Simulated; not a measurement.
# WC: biaxial against axial strain, part 3 of 3

This session takes WC and sets out to map the energy over biaxial and axial strain.

DFT PBEsol, scalar-relativistic, plane waves, PAW. Earlier steps stand in the parts before.

## (22) At p = 0.080, q = -0.040

input.yaml reads:

```yaml
crystal:
  lattice:
    - [3.1325415509, 0.0, 0.0]
    - [-1.5662707754, 2.7128605615, 0.0]
    - [0.0, 0.0, 2.71584]
  atoms:
    - { symbol: W, position: [0.0, 0.0, 0.0] }
    - { symbol: C, position: [0.6666666667, 0.3333333333, 0.5] }
basis:
  ecutwfc: 420
kpoints:
  mp_grid: { grid: [18, 18, 16] }
hamiltonian:
  xc: pbesol
scf:
  occupations: { method: gaussian, width: 0.15 }
output:
  forces: true
  stress: true
  eigenvalues: true
```

Command:

```console
$ dft run input.yaml --threads 1 --pin off --max-ram 2560MiB --backend cpu --events-out ev --progress --plain --runs-dir out
```

What it wrote, cut to the lines that bear on the results:

```text
Warning: RAYON_NUM_THREADS=1 ignored (pool sized by the plan → 1); use --threads N
[...]
Pseudopotentials: kind: paw
Pseudopotential: W, paw, valence charge 14, recommended cutoff 420 eV (normal), W.paw
Pseudopotential: C, paw, valence charge 4, recommended cutoff 420 eV (normal), C.paw
Functional definition: PBEsol
[...]
Crystal: 2 atoms, lattice volume = 23.080 Å³
[...]
  atom   1  W     -0.00000000    -0.00000000     0.00000000
  atom   2  C      0.00000000     0.00000000     0.00000000
[...]
--- Stress (GPa, compression-positive) ---
      -50.225752       0.000000      -0.000000
        0.000000     -50.225752      -0.000000
       -0.000000      -0.000000      12.506625
  P = ⅓ Tr σ = -29.3150 GPa (-293.150 kbar)
--- Band table (eV; the first three rows and the last of 333) ---
  k-point 0: bands = ["-55.9923", "-20.0585", "-20.0585", "-19.7481", "4.3558", "14.2198", "14.3850", "14.3850", "19.3578", "21.2069", "21.2069", "22.8300", "23.5191"]
[...]
```

Run time: 8.4 s. Hardware: 1 thread of Arm Neoverse V1, shared host; peak memory 0.39 GiB.

## (23) At p = 0.080, q = 0.040

Edit input.yaml of step 22 so:

```diff
@@ -4,3 +4,3 @@
     - [-1.5662707754, 2.7128605615, 0.0]
-    - [0.0, 0.0, 2.71584]
+    - [0.0, 0.0, 2.94216]
   atoms:
@@ -20 +20,5 @@
   eigenvalues: true
+  write_density: true
+  write_potential: true
+  elf: true
+  volumetric_format: npy
```

Command:

```console
$ dft run input.yaml --threads 1 --pin off --max-ram 2560MiB --backend cpu --events-out ev --progress --plain --runs-dir out
```

What it wrote:

```text
Warning: RAYON_NUM_THREADS=1 ignored (pool sized by the plan → 1); use --threads N
[... 7 set-up lines as earlier in the session ...]
Crystal: 2 atoms, lattice volume = 25.003 Å³
Basis set: ecut = 420 eV, 465 PW (Γ), exchange–correlation on 48×48×40 points (8 copies of the dense FFT grid, shifted against one another)
Bands: 13, of which v1, the nominal top of the filled ones, is band 9 counted from 1 (8 counted from 0)
[... 1 set-up line as earlier in the session ...]
Space group: P-6m2 (ITA 187), of the structure as read, at distance tolerance 2.9e-5 Å
k-points: 333 of 5184 (time reversal used)
[... 10 set-up lines as earlier in the session ...]
SCF iter   1: F=—  HF=-10502.869027 eV  |F-HF|=—  |Δ(HF+E_count)|=         —  Δρ=8.86e-3  dr2=1.26e-2  ethr=1.77e-3  ⟨swp⟩=5.0  Hψ=20689  notcnv=0
preconditioner: auto → none  [metal: Δε(μ)=0.026 eV  Ē_g=8.423 eV  σ=0.150 eV  W_gap=0.10  n_scr=8 (ndim 8)  ℏωp=23.5 eV  f_vac=0.000  D(μ)=0.41/eV (n_scr^D=0)  sad-step TF]
SCF iter   2: F=—  HF=-10502.868623 eV  |F-HF|=—  |Δ(HF+E_count)|=   4.04e-4  Δρ=5.14e-3  dr2=4.53e-3  ethr=7.00e-5  ⟨swp⟩=1.0  Hψ=7003  notcnv=0
SCF iter   3: F=—  HF=-10502.868231 eV  |F-HF|=—  |Δ(HF+E_count)|=   3.91e-4  Δρ=3.19e-4  dr2=1.77e-5  ethr=2.52e-5  ⟨swp⟩=2.0  Hψ=5681  notcnv=0
SCF iter   4: F=—  HF=-10502.868222 eV  |F-HF|=—  |Δ(HF+E_count)|=   8.66e-6  Δρ=7.53e-5  dr2=6.49e-7  ethr=9.83e-8  ⟨swp⟩=2.0  Hψ=6863  notcnv=0
iter 5 did not close the SCF: its close was put off for the readings that it lacked (scf_convergence_deferred on its scf_iter line)
SCF iter   5: F=-10502.868223 eV  HF=-10502.868223 eV  |F-HF|=1.56e-9  |Δ(HF+E_count)|=   3.51e-7  Δρ=1.05e-5  dr2=1.63e-8  ethr=3.60e-9  ⟨swp⟩=2.5  Hψ=6942  notcnv=0
SCF iter   6: F=-10502.868223 eV  HF=-10502.868223 eV  |F-HF|=5.40e-10  |Δ(HF+E_count)|=   3.33e-9  Δρ=2.22e-6  dr2=9.98e-10  ethr=9.07e-11  ⟨swp⟩=5.8  Hψ=24583  notcnv=0
the search or the solves at the SCF's close seem to have found levels that the self-consistency loop had missed (the run counts 1). By its estimate they hold under 1e-12 electrons; where the run keeps them, the occupations were computed again with them
SCF 1 converged in 6 iterations: F = -10502.868223 eV  dr2 = 9.98e-10
SCF converged after 6 iterations
Free energy (F): -10502.868223 eV
Harris-Foulkes:  -10502.868223 eV  (|F-HF|=5.40e-10)
Internal energy: -10502.863591 eV  (E = F + TS)
E sigma→0 (E₀):  -10502.865907 eV
Entropy (-TS):   -0.004632 eV (-2.316 meV/atom)
Fermi energy:    16.383204 eV
--- Per-component energies (eV) ---
  E_band       = -129.832575
  E_kinetic    = 526.910556
  E_local      = -804.440486  (includes V_loc(G=0)·N_el)
  E_nonlocal   = 27.272731
  E_hartree    = 272.907438
  E_xc         = -309.348418
  E_vxc        = -293.324534  (∫ρ·V_xc dr)
  E_paw        = -8529.733538  (= ΣΔE_a)
  E_vpaw       = -132.064954  (= ΣTr[D̂ρ^β])
  E_aug_tail   = -0.000049  (compensation charges beyond the density's cutoff)
  E_ewald      = -1686.674718
  E_core_change = 0.242893  (= ΣΔE_core)
  E_smearing   = -0.004632  (= −TS)
  E_closure    = -0.000000  (closes the sum)
  Σ components = -10502.868223   (vs F -10502.868223, Δ=0.00e0)
--- Forces (eV/Å), atoms counted from 1 ---
  atom   1  W     -0.00000000     0.00000000     0.00000000
  atom   2  C      0.00000000     0.00000000     0.00000000
  max |Σ_I F_I| component: 3.52e-16 eV/Å
--- Stress (GPa, compression-positive) ---
      -54.122992      -0.000000       0.000000
       -0.000000     -54.122992       0.000000
        0.000000       0.000000     -45.453813
  P = ⅓ Tr σ = -51.2333 GPa (-512.333 kbar)
--- Band table (eV; the first three rows and the last of 333) ---
  k-point 0: bands = ["-57.8988", "-21.8823", "-21.8823", "-21.8547", "3.3042", "13.0112", "13.5007", "13.5007", "16.8154", "18.8662", "18.8662", "21.1210", "21.1463"]
  k-point 1: bands = ["-57.8979", "-21.8807", "-21.8807", "-21.8736", "3.3827", "12.9702", "13.5388", "13.5388", "16.7474", "18.5963", "18.5963", "21.2424", "21.3062"]
  k-point 2: bands = ["-57.8953", "-21.9270", "-21.8759", "-21.8759", "3.6136", "12.7864", "13.6497", "13.6497", "16.6806", "18.0076", "18.0076", "21.5510", "21.5510"]
  k-point 332: bands = ["-57.8529", "-22.2539", "-22.0899", "-22.0692", "6.4431", "10.5026", "11.6531", "14.8419", "15.9429", "19.7229", "20.8237", "22.1938", "23.8558"]
```

Wall time 13 s (1 thread of Arm Neoverse V1, shared host); peak memory 0.41 GiB.

Density in a lattice plane of the grid's cell (edges 3.13 and 2.94 Å, at 0.000 of the third edge), which holds W.

Ten even steps from '0' (0.25 e/Å³) to '9' (5.33 e/Å³):
```
889975210000000001257998
999864210000000001246899
887642100000000000124678
554321000000000000012345
222110000000000000001122
000000000000000000000000
000000000000000000000000
000000000000000000000000
000000000000000000000000
000000000000000000000000
000000000000000000000000
000000000000000000000000
222110000000000000001122
554321000000000000012345
887642100000000000124678
999864210000000001246899
889975210000000001257998
678985310000000001358987
```
Columns run along the first of these edges and rows up along the second, over one cell in 24 and 18 even steps from the bottom left corner. Atoms in the plane (fractional): W at (1.00, 0.00).

ELF in the same plane.

Ten even steps from '0' (0.00) to '9' (0.69):
```
135999753334543335799953
678998643344544334689987
999986433345554333468999
999864333456665433346899
776543234567776543234567
433323346778887764332333
333334567888888876543333
444445678888888887654444
444556678888888887665544
444445678888888887654444
333334567888888876543333
433323346778887764332333
776543234567776543234567
999864333456665433346899
999986433345554333468999
678998643344544334689987
135999753334543335799953
013899853234543235899831
```
Columns run along the first of these edges and rows up along the second, over one cell in 24 and 18 even steps from the bottom left corner. Atoms in the plane (fractional): W at (1.00, 0.00).

Both are smooth fields of the valence electrons: close to the nuclei they are not physical.

The highest ELF values outside the cores: 0.81 beside C, off the lines to its neighbours, 0.8 Å from C; 0.81 in the shell around C, 0.7 Å from C; 0.63 between the atoms, 1.7 Å from W.

## (24) At p = -0.040, q = -0.040

input.yaml reads:

```yaml
crystal:
  lattice:
    - [2.7844813786, 0.0, 0.0]
    - [-1.3922406893, 2.4114316102, 0.0]
    - [0.0, 0.0, 2.71584]
  atoms:
    - { symbol: W, position: [0.0, 0.0, 0.0] }
    - { symbol: C, position: [0.6666666667, 0.3333333333, 0.5] }
basis:
  ecutwfc: 420
kpoints:
  mp_grid: { grid: [18, 18, 16] }
hamiltonian:
  xc: pbesol
scf:
  occupations: { method: gaussian, width: 0.15 }
output:
  forces: true
  stress: true
  eigenvalues: true
```

Command:

```console
$ dft run input.yaml --threads 1 --pin off --max-ram 2560MiB --backend cpu --events-out ev --progress --plain --runs-dir out
```

What it wrote, cut to the lines that bear on the results:

```text
[...]
SCF converged after 6 iterations
Free energy (F): -10503.313005 eV
[...]
E sigma→0 (E₀):  -10503.311390 eV
Entropy (-TS):   -0.003229 eV (-1.614 meV/atom)
Fermi energy:    23.706177 eV
[...]
--- Forces (eV/Å), atoms counted from 1 ---
  atom   1  W      0.00000000     0.00000000     0.00000000
  atom   2  C      0.00000000     0.00000000     0.00000000
[...]
--- Stress (GPa, compression-positive) ---
       60.362387       0.000000      -0.000000
        0.000000      60.362387      -0.000000
       -0.000000      -0.000000      70.006270
  P = ⅓ Tr σ = 63.5770 GPa (635.770 kbar)
--- Band table (eV; the first three rows and the last of 333) ---
  k-point 0: bands = ["-49.9620", "-13.9627", "-13.8037", "-13.8037", "8.2472", "18.5375", "19.7391", "19.7391", "23.8426", "27.5349", "27.5349", "30.0652", "30.0652"]
[...]
```

Wall time 7.8 s (1 thread of Arm Neoverse V1, shared host); peak memory 0.37 GiB.

## (25) p = -0.040, q = 0.040

Edit input.yaml of step 24 so:

```diff
@@ -4,3 +4,3 @@
     - [-1.3922406893, 2.4114316102, 0.0]
-    - [0.0, 0.0, 2.71584]
+    - [0.0, 0.0, 2.94216]
   atoms:
```

Command:

```console
$ dft run input.yaml --threads 1 --pin off --max-ram 2560MiB --backend cpu --events-out ev --progress --plain --runs-dir out
```

What it wrote, cut to the lines that bear on the results:

```text
[...]
SCF converged after 6 iterations
Free energy (F): -10503.497573 eV
[...]
E sigma→0 (E₀):  -10503.496138 eV
Entropy (-TS):   -0.002869 eV (-1.435 meV/atom)
Fermi energy:    21.629982 eV
[...]
--- Forces (eV/Å), atoms counted from 1 ---
  atom   1  W     -0.00000000    -0.00000000     0.00000000
  atom   2  C     -0.00000000    -0.00000000     0.00000000
[...]
--- Stress (GPa, compression-positive) ---
       36.125136       0.000000      -0.000000
       -0.000000      36.125136      -0.000000
       -0.000000      -0.000000     -23.062675
  P = ⅓ Tr σ = 16.3959 GPa (163.959 kbar)
--- Band table (eV; the first three rows and the last of 333) ---
  k-point 0: bands = ["-52.1675", "-16.3532", "-15.9208", "-15.9208", "6.8476", "16.8071", "18.6575", "18.6575", "20.9951", "24.9980", "24.9980", "27.1966", "27.1966"]
[...]
```

It took 11 s on 1 thread of Arm Neoverse V1, shared host; peak memory 0.38 GiB.

## (26) Point p = 0.040, q = -0.040

Edit input.yaml of step 25 so:

```diff
@@ -2,5 +2,5 @@
   lattice:
-    - [2.7844813786, 0.0, 0.0]
-    - [-1.3922406893, 2.4114316102, 0.0]
-    - [0.0, 0.0, 2.94216]
+    - [3.0165214934, 0.0, 0.0]
+    - [-1.5082607467, 2.6123842444, 0.0]
+    - [0.0, 0.0, 2.71584]
   atoms:
```

Command:

```console
$ dft run input.yaml --threads 1 --pin off --max-ram 2560MiB --backend cpu --events-out ev --progress --plain --runs-dir out
```

What it wrote, cut to the lines that bear on the results:

```text
[...]
SCF converged after 6 iterations
Free energy (F): -10503.513862 eV
[...]
E sigma→0 (E₀):  -10503.511739 eV
Entropy (-TS):   -0.004245 eV (-2.123 meV/atom)
Fermi energy:    19.802625 eV
[...]
--- Forces (eV/Å), atoms counted from 1 ---
  atom   1  W     -0.00000000     0.00000000     0.00000000
  atom   2  C      0.00000000     0.00000000     0.00000000
[...]
--- Stress (GPa, compression-positive) ---
      -27.418727      -0.000000       0.000000
        0.000000     -27.418727       0.000000
        0.000000       0.000000      25.426251
  P = ⅓ Tr σ = -9.8037 GPa (-98.037 kbar)
--- Band table (eV; the first three rows and the last of 333) ---
  k-point 0: bands = ["-54.1836", "-18.2087", "-18.2087", "-18.0054", "5.4953", "15.5714", "15.9658", "15.9658", "20.6689", "23.0636", "23.0636", "25.2328", "25.5157"]
[...]
```

It took 8.5 s on 1 thread of Arm Neoverse V1, shared host; peak memory 0.39 GiB.

## (27) Point p = 0.040, q = 0.040

Edit input.yaml of step 26 so:

```diff
@@ -4,3 +4,3 @@
     - [-1.5082607467, 2.6123842444, 0.0]
-    - [0.0, 0.0, 2.71584]
+    - [0.0, 0.0, 2.94216]
   atoms:
@@ -20 +20,5 @@
   eigenvalues: true
+  write_density: true
+  write_potential: true
+  elf: true
+  volumetric_format: npy
```

Command:

```console
$ dft run input.yaml --threads 1 --pin off --max-ram 2560MiB --backend cpu --events-out ev --progress --plain --runs-dir out
```

What it wrote:

```text
[... 32 lines left out ...]
SCF 1 converged in 6 iterations: F = -10503.387674 eV  dr2 = 1.77e-9
SCF converged after 6 iterations
Free energy (F): -10503.387674 eV
Harris-Foulkes:  -10503.387674 eV  (|F-HF|=1.03e-9)
Internal energy: -10503.384034 eV  (E = F + TS)
E sigma→0 (E₀):  -10503.385854 eV
Entropy (-TS):   -0.003640 eV (-1.820 meV/atom)
Fermi energy:    17.921431 eV
--- Per-component energies (eV) ---
  E_band       = -103.107247
  E_kinetic    = 532.019778
  E_local      = -747.007409  (includes V_loc(G=0)·N_el)
  E_nonlocal   = 27.387755
  E_hartree    = 256.360172
  E_xc         = -311.240583
  E_vxc        = -295.783497  (∫ρ·V_xc dr)
  E_paw        = -8530.063369  (= ΣΔE_a)
  E_vpaw       = -132.442959  (= ΣTr[D̂ρ^β])
  E_aug_tail   = -0.000043  (compensation charges beyond the density's cutoff)
  E_ewald      = -1731.083228
  E_core_change = 0.242893  (= ΣΔE_core)
  E_smearing   = -0.003640  (= −TS)
  E_closure    = 0.000000  (closes the sum)
  Σ components = -10503.387674   (vs F -10503.387674, Δ=0.00e0)
--- Forces (eV/Å), atoms counted from 1 ---
  atom   1  W      0.00000000     0.00000000     0.00000000
  atom   2  C      0.00000000     0.00000000     0.00000000
  max |Σ_I F_I| component: 4.26e-16 eV/Å
--- Stress (GPa, compression-positive) ---
      -35.868452      -0.000000      -0.000000
       -0.000000     -35.868452       0.000000
       -0.000000       0.000000     -42.102739
  P = ⅓ Tr σ = -37.9465 GPa (-379.465 kbar)
--- Band table (eV; the first three rows and the last of 333) ---
  k-point 0: bands = ["-56.1865", "-20.2017", "-20.1267", "-20.1267", "4.3477", "14.1911", "15.0256", "15.0256", "18.0387", "20.6595", "20.6595", "22.9792", "22.9792"]
  k-point 1: bands = ["-56.1855", "-20.2216", "-20.1250", "-20.1250", "4.4303", "14.1295", "15.0642", "15.0642", "18.0158", "20.3823", "20.3823", "23.1442", "23.1442"]
  k-point 2: bands = ["-56.1829", "-20.2779", "-20.1202", "-20.1202", "4.6733", "13.9000", "15.1774", "15.1774", "18.0409", "19.7760", "19.7760", "23.3987", "23.3987"]
  k-point 332: bands = ["-56.1238", "-20.5831", "-20.4603", "-20.4296", "7.6670", "11.5987", "12.9764", "16.3193", "17.3509", "21.6900", "23.2060", "24.4688", "25.7725"]
```

Run time: 12 s. Hardware: 1 thread of Arm Neoverse V1, shared host; peak memory 0.4 GiB.

Density in a lattice plane of the grid's cell (edges 3.02 and 2.94 Å, at 0.000 of the third edge), which holds W.

Values in e/Å³, 12 rows by 12 columns:
```
4.77 5.08 4.02 1.75 0.62 0.34 0.29 0.34 0.62 1.75 4.02 5.08
4.65 4.10 2.60 1.05 0.47 0.33 0.31 0.33 0.47 1.05 2.60 4.10
2.38 1.95 1.16 0.56 0.39 0.35 0.34 0.35 0.39 0.56 1.16 1.95
0.72 0.62 0.47 0.39 0.38 0.38 0.39 0.38 0.38 0.39 0.47 0.62
0.38 0.37 0.35 0.35 0.39 0.43 0.45 0.43 0.39 0.35 0.35 0.37
0.32 0.32 0.32 0.35 0.40 0.45 0.47 0.45 0.40 0.35 0.32 0.32
0.38 0.37 0.35 0.35 0.39 0.43 0.45 0.43 0.39 0.35 0.35 0.37
0.72 0.62 0.47 0.39 0.38 0.38 0.39 0.38 0.38 0.39 0.47 0.62
2.38 1.95 1.16 0.56 0.39 0.35 0.34 0.35 0.39 0.56 1.16 1.95
4.65 4.10 2.60 1.05 0.47 0.33 0.31 0.33 0.47 1.05 2.60 4.10
4.77 5.08 4.02 1.75 0.62 0.34 0.29 0.34 0.62 1.75 4.02 5.08
3.53 4.78 4.56 2.12 0.71 0.35 0.29 0.35 0.71 2.12 4.56 4.78
```
Columns run along the first of these edges and rows up along the second, over one cell in 12 and 12 even steps from the bottom left corner. Atoms in the plane (fractional): W at (1.00, 0.00).

ELF in the same plane.

Values, 12 rows by 12 columns:
```
0.24 0.48 0.69 0.53 0.25 0.27 0.36 0.27 0.25 0.53 0.69 0.48
0.66 0.68 0.61 0.34 0.22 0.31 0.40 0.31 0.22 0.34 0.61 0.68
0.61 0.54 0.36 0.20 0.27 0.42 0.49 0.42 0.27 0.20 0.36 0.54
0.27 0.23 0.20 0.26 0.43 0.55 0.58 0.55 0.43 0.26 0.20 0.23
0.24 0.25 0.30 0.42 0.56 0.62 0.63 0.62 0.56 0.42 0.30 0.25
0.31 0.33 0.38 0.49 0.59 0.63 0.63 0.63 0.59 0.49 0.38 0.33
0.24 0.25 0.30 0.42 0.56 0.62 0.63 0.62 0.56 0.42 0.30 0.25
0.27 0.23 0.20 0.26 0.43 0.55 0.58 0.55 0.43 0.26 0.20 0.23
0.61 0.54 0.36 0.20 0.27 0.42 0.49 0.42 0.27 0.20 0.36 0.54
0.66 0.68 0.61 0.34 0.22 0.31 0.40 0.31 0.22 0.34 0.61 0.68
0.24 0.48 0.69 0.53 0.25 0.27 0.36 0.27 0.25 0.53 0.69 0.48
0.00 0.25 0.67 0.60 0.28 0.27 0.35 0.27 0.28 0.60 0.67 0.25
```
Columns run along the first of these edges and rows up along the second, over one cell in 12 and 12 even steps from the bottom left corner. Atoms in the plane (fractional): W at (1.00, 0.00).

Both are smooth fields of the valence electrons: close to the nuclei they are not physical.

The highest ELF values outside the cores: 0.81 beside C, off the lines to its neighbours, 0.8 Å from C; 0.65 between the atoms, 1.6 Å from W.

## (28) All points together

Energy above the undisturbed cell in meV/atom; points alike by symmetry are filled in, and a dash was not computed:

```
 p \ q  -0.080  -0.040  0.000  0.040  0.080
-0.080   970.7   654.8  490.8  445.1  490.2
-0.040   451.0   209.1  107.9  116.8  209.6
 0.000   236.2    52.7    0.0   48.5  175.1
 0.040   245.4   108.7   93.5  171.7  321.6
 0.080   415.6   316.9  330.9  431.5  597.5
```

Pressure in GPa:

```
 p \ q  -0.080  -0.040  0.000  0.040  0.080
-0.080   169.7   126.9   92.5   65.1   43.3
-0.040    97.3    63.6   37.1   16.4    0.2
 0.000    46.6    19.8   -0.7  -16.5  -28.4
 0.040    11.6    -9.8  -25.9  -37.9  -46.7
 0.080   -12.1   -29.3  -42.0  -51.2  -57.7
```

## (29) Summary of results

The summary covers parts 1 to 3.

| quantity | value |
| --- | --- |
| highest point | 970.7 meV/atom at (p, q) = (-0.080, -0.080) |
| lowest point away from the origin | 48.5 meV/atom at (0.000, 0.040) |

What this shows: No computed point lies below the origin. At |p| = |q| = 0.080, points where p and q have the same sign cost 784.1 meV/atom on average, those of opposite sign 452.9: stretching in the plane is cheaper with a contraction along z. Spin-orbit coupling is left out for W.
